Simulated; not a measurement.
# Ba2ScNbO6: normal modes

The task, for Ba2ScNbO6: relax the cell and get the zone-centre phonons.

Program: an electronic-structure code. Level of theory: DFT PBE, scalar-relativistic, plane waves, PAW. These are calculated values, not measurements.

## 1. The system as given

It takes space group Fm-3m (No. 225, cubic). The conventional cell has a = 8.288 Å, b = 8.288 Å, c = 8.288 Å, α = 90.00°, β = 90.00°, γ = 90.00°. Around Ba (site symmetry -43m) lie 12 O at 2.93 Å. Sc (site symmetry m-3m) has 6 O at 2.12 Å as nearest neighbours. Around Nb (site symmetry m-3m) lie 6 O at 2.02 Å. Around O (site symmetry 4mm) lie 1 Nb at 2.02 Å and 1 Sc at 2.12 Å.

Coordinates:

```cif
data_structure
_symmetry_space_group_name_H-M 'Fm-3m'
_symmetry_Int_Tables_number 225
_cell_length_a 8.2883
_cell_length_b 8.2883
_cell_length_c 8.2883
_cell_angle_alpha 90.000
_cell_angle_beta 90.000
_cell_angle_gamma 90.000
_cell_volume 569.38
loop_
_atom_site_label
_atom_site_type_symbol
_atom_site_symmetry_multiplicity
_atom_site_Wyckoff_symbol
_atom_site_fract_x
_atom_site_fract_y
_atom_site_fract_z
_atom_site_occupancy
Ba1 Ba 8 c 0.25000 0.75000 0.75000 1
Sc1 Sc 4 b 0.50000 0.00000 0.00000 1
Nb1 Nb 4 a 0.00000 0.00000 0.00000 1
O1 O 24 e 0.24382 0.00000 0.00000 1
```

The structure comes from the Materials Project (structure only).

## 2. Probe: one point at the start

File input.yaml:

```yaml
crystal:
  lattice:
    - [0.0, 4.14417038, 4.14417038]
    - [4.14417038, 0.0, 4.14417038]
    - [4.14417038, 4.14417038, 0.0]
  atoms:
    - { symbol: Ba, position: [0.25, 0.25, 0.25] }
    - { symbol: Ba, position: [0.75, 0.75, 0.75] }
    - { symbol: Sc, position: [0.5, 0.5, 0.5] }
    - { symbol: Nb, position: [0.0, 0.0, 0.0] }
    - { symbol: O, position: [0.75617541, 0.24382459, 0.24382459] }
    - { symbol: O, position: [0.24382459, 0.75617541, 0.75617541] }
    - { symbol: O, position: [0.24382459, 0.75617541, 0.24382459] }
    - { symbol: O, position: [0.75617541, 0.24382459, 0.75617541] }
    - { symbol: O, position: [0.24382459, 0.24382459, 0.75617541] }
    - { symbol: O, position: [0.75617541, 0.75617541, 0.24382459] }
basis:
  ecutwfc: 420
kpoints:
  mp_grid: { grid: [4, 4, 4] }
hamiltonian:
  xc: pbe
scf:
  occupations: { method: gaussian, width: 0.1 }
output:
  forces: true
  stress: true
  eigenvalues: true
```

The run is started by

```bash
dft run input.yaml --threads 2 --pin off --max-ram 5120MiB --backend cpu --events-out ev --progress --plain --runs-dir out
```

Standard output:

```text
Warning: RAYON_NUM_THREADS=2 ignored (pool sized by the plan → 2); use --threads N
Engine: dft, aarch64-unknown-linux-gnu
Pseudopotentials: kind: paw
Pseudopotential: Ba, paw, valence charge 10, recommended cutoff 420 eV (normal), Ba.paw
Pseudopotential: Sc, paw, valence charge 11, recommended cutoff 420 eV (normal), Sc.paw
Pseudopotential: Nb, paw, valence charge 13, recommended cutoff 420 eV (normal), Nb.paw
Pseudopotential: O, paw, valence charge 6, recommended cutoff 420 eV (normal), O.paw
Functional definition: PBE
  parameter kappa = 0.804
  parameter beta = 0.06672455060314922
  exchange = pbe_x(kappa = kappa, mu = beta*pi^2/3)
  correlation = pbe_c(beta = beta)
Crystal: 10 atoms, lattice volume = 142.345 Å³
Basis set: ecut = 420 eV, 2733 PW (Γ), exchange–correlation on 80×80×80 points (8 copies of the dense FFT grid, shifted against one another)
Bands: 50, of which v1, the nominal top of the filled ones, is band 40 counted from 1 (39 counted from 0)
Symmetry: 48 space group operations
Space group: Fm-3m (ITA 225), of the structure as read, at distance tolerance 5.2e-5 Å
k-points: 8 of 64
Non-local potential: Ba, projectors of the file, l = 0: 3, l = 1: 2, l = 2: 2, l = 3: 2
Non-local potential: Sc, projectors of the file, l = 0: 3, l = 1: 2, l = 2: 3, l = 3: 1
Non-local potential: Nb, projectors of the file, l = 0: 3, l = 1: 2, l = 2: 2, l = 3: 1
Non-local potential: O, projectors of the file, l = 0: 2, l = 1: 2, l = 2: 1
PAW form: soft (Blöchl's): semilocal exchange-correlation on the pseudo side does not see the compensation charge
PAW one-centre angular grid: Ba, 194 points (default); XC on 64 Gauss nodes
PAW one-centre angular grid: Sc, 590 points (default); XC on 64 Gauss nodes
PAW one-centre angular grid: Nb, 590 points (default); XC on 64 Gauss nodes
PAW one-centre angular grid: O, 110 points (default); XC on 64 Gauss nodes
Initial density: superposition of atomic densities (neutral atoms: chi_scale 0, normalization atom), corrected by the library's trained network
Initial wavefunctions: pseudopotential atomic-orbital guess
Functional: x = pbe(κ = 0.804, μ = 0.2195149727645171), c = pbe(β = 0.06672455060314922)
SCF iter   1: F=—  HF=-22008.169967 eV  |F-HF|=—  |Δ(HF+E_count)|=         —  Δρ=8.75e-4  dr2=1.09e-3  ethr=1.77e-3  ⟨swp⟩=7.9  Hψ=1704  notcnv=0
preconditioner: auto → Resta (q_TF=auto, 2.478 Å⁻¹)  ε∞=4.2  [insulator: Δε(μ)=2.700 eV  Ē_g=14.464 eV  σ=0.100 eV  W_gap=1.00  n_scr=26 (ndim 8)  ℏωp=26.0 eV  f_vac=0.000  D(μ)=0.00/eV (n_scr^D=0)  ε∞_Penn≈4.2]
SCF iter   2: F=—  HF=-22008.170394 eV  |F-HF|=—  |Δ(HF+E_count)|=   4.27e-4  Δρ=4.61e-4  dr2=3.57e-4  ethr=1.37e-6  ⟨swp⟩=2.2  Hψ=785  notcnv=0
SCF iter   3: F=—  HF=-22008.170607 eV  |F-HF|=—  |Δ(HF+E_count)|=   2.13e-4  Δρ=1.53e-4  dr2=2.27e-5  ethr=4.46e-7  ⟨swp⟩=2.0  Hψ=672  notcnv=0
automatic band count: iteration 3 solves 49 bands in place of 50: the levels show a gap, and the empty bands left out lie too high to hold charge; the band table lists the bands solved (type scf.n_extra_bands for more)
SCF iter   4: F=—  HF=-22008.170505 eV  |F-HF|=—  |Δ(HF+E_count)|=   1.02e-4  Δρ=3.18e-5  dr2=8.57e-7  ethr=2.83e-8  ⟨swp⟩=2.0  Hψ=683  notcnv=0
SCF iter   5: F=—  HF=-22008.170505 eV  |F-HF|=—  |Δ(HF+E_count)|=   1.67e-7  Δρ=1.17e-5  dr2=1.50e-7  ethr=1.07e-9  ⟨swp⟩=2.5  Hψ=688  notcnv=0
SCF iter   6: F=-22008.170505 eV  HF=-22008.170505 eV  |F-HF|=3.57e-10  |Δ(HF+E_count)|=   1.53e-8  Δρ=1.69e-6  dr2=5.23e-9  ethr=1.25e-10  ⟨swp⟩=10.0  Hψ=1856  notcnv=0
SCF 1 converged in 6 iterations: F = -22008.170505 eV  dr2 = 5.23e-9
SCF converged after 6 iterations
Free energy (F): -22008.170505 eV
Harris-Foulkes:  -22008.170505 eV  (|F-HF|=3.57e-10)
Internal energy: -22008.170505 eV  (E = F + TS)
E sigma→0 (E₀):  -22008.170505 eV
Fermi energy:    10.983297 eV
--- Per-component energies (eV) ---
  E_band       = -256.628028
  E_kinetic    = 2048.355675
  E_local      = -4232.672473  (includes V_loc(G=0)·N_el)
  E_nonlocal   = 592.819396
  E_hartree    = 1513.236182
  E_xc         = -1066.572213
  E_vxc        = -1188.491186  (∫ρ·V_xc dr)
  E_paw        = -15424.360779  (= ΣΔE_a)
  E_vpaw       = -503.125011  (= ΣTr[D̂ρ^β])
  E_aug_tail   = 0.014741  (compensation charges beyond the density's cutoff)
  E_ewald      = -5438.991032
  E_smearing   = -0.000000  (= −TS)
  E_closure    = 0.000000  (closes the sum)
  Σ components = -22008.170505   (vs F -22008.170505, Δ=0.00e0)
--- Forces (eV/Å), atoms counted from 1 ---
  atom   1  Ba    -0.00000000    -0.00000000    -0.00000000
  atom   2  Ba    -0.00000000     0.00000000    -0.00000000
  atom   3  Sc     0.00000000    -0.00000000     0.00000000
  atom   4  Nb    -0.00000000    -0.00000000    -0.00000000
  atom   5  O     -0.28092630    -0.00000000     0.00000000
  atom   6  O      0.28092630     0.00000000    -0.00000000
  atom   7  O      0.00000000    -0.28092630    -0.00000000
  atom   8  O     -0.00000000     0.28092630    -0.00000000
  atom   9  O     -0.00000000    -0.00000000    -0.28092630
  atom  10  O     -0.00000000    -0.00000000     0.28092630
  max |Σ_I F_I| component: 5.55e-17 eV/Å
--- Stress (GPa, compression-positive) ---
       -0.468157       0.000000       0.000000
        0.000000      -0.468157       0.000000
        0.000000      -0.000000      -0.468157
  P = ⅓ Tr σ = -0.4682 GPa (-4.682 kbar)
--- Band table (eV; the first three rows and the last of 8) ---
  k-point 0: bands = ["-44.9802", "-37.6863", "-21.1146", "-21.1146", "-21.1146", "-16.4027", "-16.4027", "-16.4027", "-15.4017", "-15.2456", "-6.9095", "-6.4866", "-6.4866", "-5.8910", "-5.8910", "-5.8910", "-1.0876", "-1.0876", "-1.0876", "-0.5553", "-0.5553", "-0.5553", "5.8087", "5.8548", "5.8548", "6.9989", "6.9989", "6.9989", "7.8165", "7.8165", "7.8165", "8.6157", "8.6157", "8.6157", "9.4041", "9.4041", "9.4041", "9.6329", "9.6329", "9.6329", "12.3337", "12.3337", "12.3337", "14.5232", "14.5232", "15.5192", "15.5192", "15.5192", "15.6125"]
  k-point 1: bands = ["-44.9802", "-37.6863", "-21.1154", "-21.1146", "-21.1146", "-16.4094", "-16.4036", "-16.4036", "-15.3673", "-15.2636", "-6.8621", "-6.4417", "-6.4417", "-6.1211", "-5.9663", "-5.9663", "-0.9478", "-0.9478", "-0.7477", "-0.5666", "-0.5666", "-0.3978", "6.0549", "6.0549", "6.1095", "6.6680", "6.9628", "6.9628", "7.3115", "7.7071", "7.7071", "8.1418", "8.1418", "8.6599", "8.7454", "9.1083", "9.1083", "9.3349", "9.3349", "9.4757", "12.7877", "12.8402", "12.8402", "15.1074", "15.1218", "15.1218", "15.2641", "15.2641", "16.2184"]
  k-point 2: bands = ["-44.9802", "-37.6863", "-21.1162", "-21.1145", "-21.1145", "-16.4154", "-16.4044", "-16.4044", "-15.3115", "-15.3036", "-6.7300", "-6.4257", "-6.3772", "-6.3772", "-6.0606", "-6.0606", "-0.7106", "-0.7106", "-0.6733", "-0.6733", "-0.3155", "-0.3037", "6.1159", "6.3234", "6.3234", "6.6892", "6.9182", "6.9182", "7.1153", "7.5135", "7.5135", "7.6418", "7.7612", "7.7612", "8.8952", "8.8952", "9.0014", "9.0272", "9.0272", "9.1924", "13.3775", "13.3775", "13.3862", "14.6478", "14.6478", "14.7764", "16.6596", "16.6596", "16.7254"]
  k-point 7: bands = ["-44.9802", "-37.6863", "-21.1159", "-21.1159", "-21.1148", "-16.4094", "-16.4094", "-16.4050", "-15.3021", "-15.3021", "-6.8789", "-6.7981", "-6.4016", "-6.1586", "-5.9379", "-5.9379", "-0.5496", "-0.5496", "-0.4885", "-0.4705", "-0.4003", "-0.3834", "5.5199", "6.0372", "6.2639", "6.2639", "6.5026", "6.9315", "7.2777", "7.4219", "7.4219", "8.0627", "8.3326", "8.3326", "8.5400", "8.6016", "8.6594", "8.6594", "9.2059", "9.2059", "13.2402", "13.2402", "13.8530", "15.0103", "15.0103", "15.0633", "16.0753", "16.1601", "16.8438"]
```

It took 2.8 s on 2 threads of Arm Neoverse V1, shared host; peak memory 0.47 GiB.

Read-out: pressure -0.5 GPa, largest force 0.28 eV/Å, gap on this mesh 2.70 eV. By this gap the next run takes a mesh of 6×6×6 and a smearing of 0.02 eV.

(Part 1 of 3 ends here.)
